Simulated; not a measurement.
**ZrO+ (quartet): one geometry, many settings**

Aim: run ZrO+ (quartet) at one geometry under a spread of methods and options, and see what each costs and gives.

Program: an electronic-structure code, Gaussian basis. Level of theory: the settings change from run to run. These are calculated values, not measurements.

24 further runs of the same task are left out: 11 for a known fault of the program, 3 that didn't finish, 10 set aside as unsound or not needed.

## Step 1: The system

The geometry is a PBE0/def2-TZVP stationary point (not a proven minimum) of the parent state, kept for this charge and spin. No spin-orbit coupling is included. Elements past krypton take def2 core potentials.

2 atoms, charge 1, spin multiplicity 4.

Atoms are counted from 1 here; the program's logs count them from 0.

Bond lengths: Zr1–O2 1.723 Å.

## Step 2: CCSD(T) on UHF/def2-SVP

Input file in.yaml:

```yaml
crystal:
  periodic: [false, false, false]
  atoms:
    - {symbol: Zr, position_ang: [0.000000, 0.000000, 0.000000]}
    - {symbol: O, position_ang: [0.000000, 0.000000, 1.723000]}
basis:
  gaussian: {orbitals: def2-SVP}
total_charge: 1
magnetization: {spin_polarized: true, initial_magnetization: 3}
correlation: {method: ccsd_t, electrons: outside_noble_gas}
scf: {lower_state_search: off}
output: {forces: true}
```

Run with:

```console
$ dft run in.yaml --threads 1 --pin off --events-out ev --progress --plain --max-ram 2393MiB
```

Log (excerpt; [...] marks lines left out):

```text
Functional definition: HF
  name "HF"
  cite "Fock, Z. Phys. 61, 126 (1930) doi:10.1007/BF01340294"
  parent pbe
[...]
456 factors; integrals over basis functions are off by at most 7.8e-4 eV
[...]
mean field -3292.34434623 eV, -120.9914230929 hartree, gradient 2.6e-6 eV, S^2 3.757848; 0 other end points of the search recorded, 0 dependent functions left out
5 core orbitals not correlated: weight in the atoms' cores, before any rotation towards them, 0.877 or more for the frozen orbitals, at most 0.108 for the correlated occupied ones
reference -3292.34434623 eV, -120.9914230929 hartree; 6, 3 occupied and 34, 37 virtual orbitals, 456 factors
second order -4.93600822 eV of doubles, -0.00000000 eV of singles
cycle   1  -4.99338722 eV  change   -5.7e-2 eV  update   9.2e-2
[...]
cycle  24  -5.25490085 eV  change   -1.9e-9 eV  update   2.6e-8
perturbative correction -0.18903981 eV, -0.0069470850 hartree
[...]
Total energy: -3297.78828690 eV, -121.1914842223 hartree
Atom 0 at     0.000000     0.000000     0.000000 Å, force     0.000000     0.000000    -5.804283 eV/Å
Atom 1 at     0.000000     0.000000     1.723000 Å, force    -0.000000    -0.000000     5.804283 eV/Å
Dipole moment:    -0.000000     0.000000    -0.674939 e Å
Checks for a lower state left out: starts, cluster_reference, orbital_swaps, neighbouring_geometries, increment
```

It took 3.3 s on 1 thread of Arm Neoverse V2, shared host.

From the report: ⟨S²⟩ of the determinant 3.758 (pure quartet: 3.75); correlation -5.4439 eV; T1 0.025; largest double amplitude 0.04.

## Step 3: CCSD on UHF/def2-SVP

Edit in.yaml of step 2 so:

```diff
@@ -9,4 +9,3 @@
 magnetization: {spin_polarized: true, initial_magnetization: 3}
-correlation: {method: ccsd_t, electrons: outside_noble_gas}
-scf: {lower_state_search: off}
-output: {forces: true}
+hamiltonian: {pseudopotentials: {relativity: scalar}}
+correlation: {method: ccsd, electrons: valence}
```

Same command.

Log (excerpt; [...] marks lines left out):

```text
Functional definition: HF
  name "HF"
  cite "Fock, Z. Phys. 61, 126 (1930) doi:10.1007/BF01340294"
  parent pbe
[...]
456 factors; integrals over basis functions are off by at most 7.8e-4 eV
[...]
mean field -3293.68729131 eV, -121.0407754144 hartree, gradient 2.6e-6 eV, S^2 3.757829; 35 other end points of the search recorded, 0 dependent functions left out
determinant -3293.68729131 eV, -121.0407754144 hartree, with singles and doubles -3302.62121175 eV, -121.3690909346 hartree
determinant -3293.63561694 eV, -121.0388764161 hartree, with singles and doubles -3302.44467031 eV, -121.3626031567 hartree
determinant -3293.62014369 eV, -121.0383077848 hartree, with singles and doubles -3302.43186617 eV, -121.3621326129 hartree
determinant -3293.26031928 eV, -121.0250844817 hartree, with singles and doubles -3302.07097305 eV, -121.3488700356 hartree
[...]
determinant -3290.57409905 eV, -120.9263677089 hartree, with singles and doubles -3299.45965346 eV, -121.2529058104 hartree
determinant -3293.68729131 eV, -121.0407754144 hartree, with singles and doubles -3302.62393026 eV, -121.3691908382 hartree
determinant -3293.63561694 eV, -121.0388764161 hartree, with singles and doubles -3302.44653380 eV, -121.3626716385 hartree
determinant -3293.62014369 eV, -121.0383077848 hartree, with singles and doubles -3302.43407595 eV, -121.3622138209 hartree
1 core orbitals not correlated: weight in the atoms' cores, before any rotation towards them, 1.000 or more for the frozen orbitals, at most 0.000 for the correlated occupied ones
reference -3293.68729131 eV, -121.0407754144 hartree; 10, 7 occupied and 34, 37 virtual orbitals, 456 factors
second order -8.52451927 eV of doubles, -0.00000000 eV of singles
cycle   1  -8.93664371 eV  change   -4.8e-6 eV  update   2.0e-6
Total energy: -3302.62393502 eV, -121.3691910131 hartree
Relativity: scalar
```

Run time: 19 s. Hardware: 1 thread of Arm Neoverse V2, shared host.

From the report: ⟨S²⟩ of the determinant 3.758 (pure quartet: 3.75); correlation -8.9366 eV; T1 0.021; largest double amplitude 0.04.

## Step 4: HF/def2-SVP

Input file in.yaml:

```yaml
crystal:
  periodic: [false, false, false]
  atoms:
    - {symbol: Zr, position_ang: [0.000000, 0.000000, 0.000000]}
    - {symbol: O, position_ang: [0.000000, 0.000000, 1.723000]}
basis:
  gaussian: {orbitals: def2-SVP}
total_charge: 1
magnetization: {spin_polarized: false, initial_magnetization: 3}
hamiltonian: {xc: hf}
scf: {lower_state_search: off}
output: {orbitals: {seedname: orbitals}}
```

The command is unchanged.

Log:

```text
Functional definition: HF
  name "HF"
  cite "Fock, Z. Phys. 61, 126 (1930) doi:10.1007/BF01340294"
  parent pbe
  exchange = exact_x
  correlation = 0
these checks for a lower state are left out or cut short: stability, starts, cluster_reference, orbital_swaps, neighbouring_geometries, increment
456 factors; integrals over basis functions are off by at most 7.8e-4 eV
mean field evaluation 1: about -3284.7818 eV, gradient 5.3e1 eV
mean field evaluation 2: about -3284.8693 eV, gradient 5.2e1 eV
mean field evaluation 4: about -3291.8911 eV, gradient 5.1e0 eV
mean field evaluation 8: about -3292.1547 eV, gradient 1.2e0 eV
mean field evaluation 16: about -3292.1654 eV, gradient 1.0e-6 eV
mean field -3292.16542673 eV, -120.9848479225 hartree, gradient 1.3e-6 eV, S^2 3.750000; 0 other end points of the search recorded, 0 dependent functions left out
reference -3292.16542673 eV, -120.9848479225 hartree; 11, 8 occupied and 34, 37 virtual orbitals, 456 factors
Total energy: -3292.16542673 eV, -120.9848479225 hartree
Checks for a lower state left out: stability, starts, cluster_reference, orbital_swaps, neighbouring_geometries, increment
```

It took 0.24 s on 1 thread of Arm Neoverse V2, shared host.

## Step 5: CCSD(T) on UHF/def2-SVP

Input file in.yaml:

```yaml
crystal:
  periodic: [false, false, false]
  atoms:
    - {symbol: Zr, position_ang: [0.000000, 0.000000, 0.000000]}
    - {symbol: O, position_ang: [0.000000, 0.000000, 1.723000]}
basis:
  gaussian: {orbitals: def2-SVP}
total_charge: 1
magnetization: {spin_polarized: true, initial_magnetization: 3}
correlation: {method: ccsd_t, electrons: outside_noble_gas}
scf: {lower_state_search: light}
```

Launched as before.

Log (excerpt; [...] marks lines left out):

```text
Functional definition: HF
  name "HF"
  cite "Fock, Z. Phys. 61, 126 (1930) doi:10.1007/BF01340294"
  parent pbe
[...]
456 factors; integrals over basis functions are off by at most 7.8e-4 eV
[...]
mean field -3292.34434623 eV, -120.9914230929 hartree, gradient 2.6e-6 eV, S^2 3.757848; 38 other end points of the search recorded, 0 dependent functions left out
determinant -3292.34434623 eV, -120.9914230929 hartree, with singles and doubles -3297.59580597 eV, -121.1844106786 hartree
determinant -3292.29062679 eV, -120.9894489397 hartree, with singles and doubles -3297.46467385 eV, -121.1795916622 hartree
determinant -3292.27514057 eV, -120.9888798318 hartree, with singles and doubles -3297.44872320 eV, -121.1790054865 hartree
determinant -3291.91763698 eV, -120.9757418171 hartree, with singles and doubles -3297.17096588 eV, -121.1687980932 hartree
[...]
determinant -3292.34434623 eV, -120.9914230929 hartree, with singles and doubles -3297.59924008 eV, -121.1845368800 hartree
determinant -3292.29062679 eV, -120.9894489397 hartree, with singles and doubles -3297.46733570 eV, -121.1796894835 hartree
determinant -3292.27514057 eV, -120.9888798318 hartree, with singles and doubles -3297.45174801 eV, -121.1791166461 hartree
determinant -3291.91763698 eV, -120.9757418171 hartree, with singles and doubles -3297.17995449 eV, -121.1691284188 hartree
5 core orbitals not correlated: weight in the atoms' cores, before any rotation towards them, 0.877 or more for the frozen orbitals, at most 0.108 for the correlated occupied ones
reference -3292.34434623 eV, -120.9914230929 hartree; 6, 3 occupied and 34, 37 virtual orbitals, 456 factors
second order -4.93600822 eV of doubles, -0.00000000 eV of singles
cycle   1  -5.25489685 eV  change   -3.0e-6 eV  update   5.2e-6
perturbative correction -0.18903855 eV, -0.0069470385 hartree
Total energy: -3297.78828163 eV, -121.1914840287 hartree
```

It took 13 s on 1 thread of Arm Neoverse V2, shared host.

From the report: ⟨S²⟩ of the determinant 3.758 (pure quartet: 3.75); correlation -5.4439 eV; T1 0.025; largest double amplitude 0.04.

## Step 6: MP2 on UHF/def2-SVP

Input file in.yaml:

```yaml
crystal:
  periodic: [false, false, false]
  atoms:
    - {symbol: Zr, position_ang: [0.000000, 0.000000, 0.000000]}
    - {symbol: O, position_ang: [0.000000, 0.000000, 1.723000]}
basis:
  gaussian: {orbitals: def2-SVP, fitting: {mean_field: def2-universal-jkfit}, point_charges: [{charge: -0.50, position_ang: [3.583, 0.176, 0.744]}]}
total_charge: 1
magnetization: {spin_polarized: true, initial_magnetization: 3}
correlation: {method: mp2, electrons: all}
accuracy: high
```

The command is unchanged.

Log (excerpt; [...] marks lines left out):

```text
Functional definition: HF
  name "HF"
  cite "Fock, Z. Phys. 61, 126 (1930) doi:10.1007/BF01340294"
  parent pbe
[...]
332 factors; integrals over basis functions are off by at most 9.3e-2 eV
[...]
mean field -3294.35582312 eV, -121.0653435049 hartree, gradient 1.8e-8 eV, S^2 3.757362; 18 other end points of the search recorded, 0 dependent functions left out
reference -3294.35582312 eV, -121.0653435049 hartree; 11, 8 occupied and 34, 37 virtual orbitals, 332 factors
second order -8.52989271 eV of doubles, -0.00000000 eV of singles
Total energy: -3302.88571582 eV, -121.3788112802 hartree
```

It took 2.8 s on 1 thread of Arm Neoverse V2, shared host.

From the report: ⟨S²⟩ of the determinant 3.757 (pure quartet: 3.75).

## Step 7: CCSDT on ROHF/def2-SVP

Input file in.yaml:

```yaml
crystal:
  periodic: [false, false, false]
  atoms:
    - {symbol: Zr, position_ang: [0.000000, 0.000000, 0.000000]}
    - {symbol: O, position_ang: [0.000000, 0.000000, 1.723000]}
basis:
  gaussian: {orbitals: def2-SVP}
total_charge: 1
magnetization: {spin_polarized: false, initial_magnetization: 3}
correlation: {method: ccsdt, electrons: outside_noble_gas}
```

The command is unchanged.

Log (excerpt; [...] marks lines left out):

```text
Functional definition: HF
  name "HF"
  cite "Fock, Z. Phys. 61, 126 (1930) doi:10.1007/BF01340294"
  parent pbe
[...]
773 factors; integrals over basis functions are off by at most 1.9e-7 eV
[...]
mean field -3292.16550504 eV, -120.9848508003 hartree, gradient 1.3e-6 eV, S^2 3.750000; 36 other end points of the search recorded, 0 dependent functions left out
[...]
determinant -3292.16550504 eV, -120.9848508003 hartree, with singles and doubles -3297.51577898 eV, -121.1814697412 hartree
determinant -3292.14033269 eV, -120.9839257335 hartree, with singles and doubles -3297.39931491 eV, -121.1771897653 hartree
determinant -3292.12572580 eV, -120.9833889404 hartree, with singles and doubles -3297.38358147 eV, -121.1766115722 hartree
determinant -3291.74105577 eV, -120.9692525773 hartree, with singles and doubles -3297.09894495 eV, -121.1661513731 hartree
[...]
determinant -3292.16550504 eV, -120.9848508003 hartree, with singles and doubles -3297.51933741 eV, -121.1816005109 hartree
determinant -3292.14033269 eV, -120.9839257335 hartree, with singles and doubles -3297.40218780 eV, -121.1772953422 hartree
determinant -3292.12572580 eV, -120.9833889404 hartree, with singles and doubles -3297.38677426 eV, -121.1767289049 hartree
determinant -3291.74105577 eV, -120.9692525773 hartree, with singles and doubles -3297.10880923 eV, -121.1665138786 hartree
5 core orbitals not correlated: weight in the atoms' cores, before any rotation towards them, 0.882 or more for the frozen orbitals, at most 0.104 for the correlated occupied ones
reference -3292.16550504 eV, -120.9848508003 hartree; 6, 3 occupied and 34, 37 virtual orbitals, 773 factors
second order -4.98139475 eV of doubles, -0.06882291 eV of singles
cycle   1  -5.09227418 eV  change   -4.1e-2 eV  update   1.0e-1
[...]
cycle  37  -5.56487424 eV  change   -1.1e-7 eV  update   1.1e-6
Total energy: -3297.73037928 eV, -121.1893561565 hartree
```

Wall time 29 s (1 thread of Arm Neoverse V2, shared host).

From the report: correlation -5.5649 eV; T1 0.026; largest double amplitude 0.05.

## Step 8: CCSD on ROHF/def2-mTZVP

Input file in.yaml:

```yaml
crystal:
  periodic: [false, false, false]
  atoms:
    - {symbol: Zr, position_ang: [0.000000, 0.000000, 0.000000]}
    - {symbol: O, position_ang: [0.000000, 0.000000, 1.723000]}
basis:
  gaussian: {orbitals: def2-mTZVP}
total_charge: 1
magnetization: {spin_polarized: false, initial_magnetization: 3}
hamiltonian: {pseudopotentials: {relativity: scalar}}
correlation: {method: ccsd, electrons: valence, diis_vectors: 12}
```

Launched as before.

Log (excerpt; [...] marks lines left out):

```text
Functional definition: HF
  name "HF"
  cite "Fock, Z. Phys. 61, 126 (1930) doi:10.1007/BF01340294"
  parent pbe
[...]
599 factors; integrals over basis functions are off by at most 4.8e-4 eV
[...]
mean field -3296.15207729 eV, -121.1313546282 hartree, gradient 1.9e-6 eV, S^2 3.750000; 34 other end points of the search recorded, 0 dependent functions left out
[...]
determinant -3296.15207729 eV, -121.1313546282 hartree, with singles and doubles -3305.63381834 eV, -121.4798021848 hartree
determinant -3296.13598504 eV, -121.1307632489 hartree, with singles and doubles -3305.62654483 eV, -121.4795348884 hartree
determinant -3296.04627680 eV, -121.1274665320 hartree, with singles and doubles -3305.70179486 eV, -121.4823002761 hartree
determinant -3295.66285863 eV, -121.1133761740 hartree, with singles and doubles -3304.74663594 eV, -121.4471988330 hartree
[...]
determinant -3292.77385597 eV, -121.0072072846 hartree, with singles and doubles -3302.52600461 eV, -121.3655921370 hartree
determinant -3296.15207729 eV, -121.1313546282 hartree, with singles and doubles -3305.65499211 eV, -121.4805803067 hartree
determinant -3296.13598504 eV, -121.1307632489 hartree, with singles and doubles -3305.64659625 eV, -121.4802717646 hartree
determinant -3296.04627680 eV, -121.1274665320 hartree, with singles and doubles -3305.71761484 eV, -121.4828816495 hartree
1 core orbitals not correlated: weight in the atoms' cores, before any rotation towards them, 1.000 or more for the frozen orbitals, at most 0.000 for the correlated occupied ones
reference -3296.04627680 eV, -121.1274665320 hartree; 10, 7 occupied and 46, 49 virtual orbitals, 599 factors
second order -9.25602534 eV of doubles, -0.09811699 eV of singles
cycle   1  -9.67133689 eV  change    1.2e-6 eV  update   4.2e-6
Total energy: -3305.71761369 eV, -121.4828816071 hartree
Relativity: scalar
```

Run time: 30 s. Hardware: 1 thread of Arm Neoverse V2, shared host; peak memory 0.25 GiB.

From the report: correlation -9.6713 eV; T1 0.020; largest double amplitude 0.03.

## Step 9: The runs in one table

| level | correlated | functions | energy (eV) | time |
| --- | --- | --- | --- | --- |
| CCSD(T) on UHF/def2-SVP | outside noble gas | 45 | -3297.7883 | 3.3 s |
| CCSD on UHF/def2-SVP (relativity set) | valence | 45 | -3302.6239 | 19 s |
| HF/def2-SVP |  | 45 | -3292.1654 | 0.24 s |
| CCSD(T) on UHF/def2-SVP | outside noble gas | 45 | -3297.7883 | 13 s |
| MP2 on UHF/def2-SVP (beside a point charge) | all | 45 | -3302.8857 | 2.8 s |
| CCSDT on ROHF/def2-SVP | outside noble gas | 45 | -3297.7304 | 29 s |
| CCSD on ROHF/def2-mTZVP (relativity set) | valence | 57 | -3305.7176 | 30 s |

## Step 10: Results

| quantity | value |
| --- | --- |
| runs | 7 |
| quickest | HF/def2-SVP, 0.24 s |
| slowest | CCSD on ROHF/def2-mTZVP (relativity set), 30 s |

**Reading.** Total energies in different bases, with other cores or another treatment of relativity can't be set against each other. CCSD on ROHF/def2-mTZVP (relativity set) took 123 times as long as HF/def2-SVP; the jobs differ in more than the method.
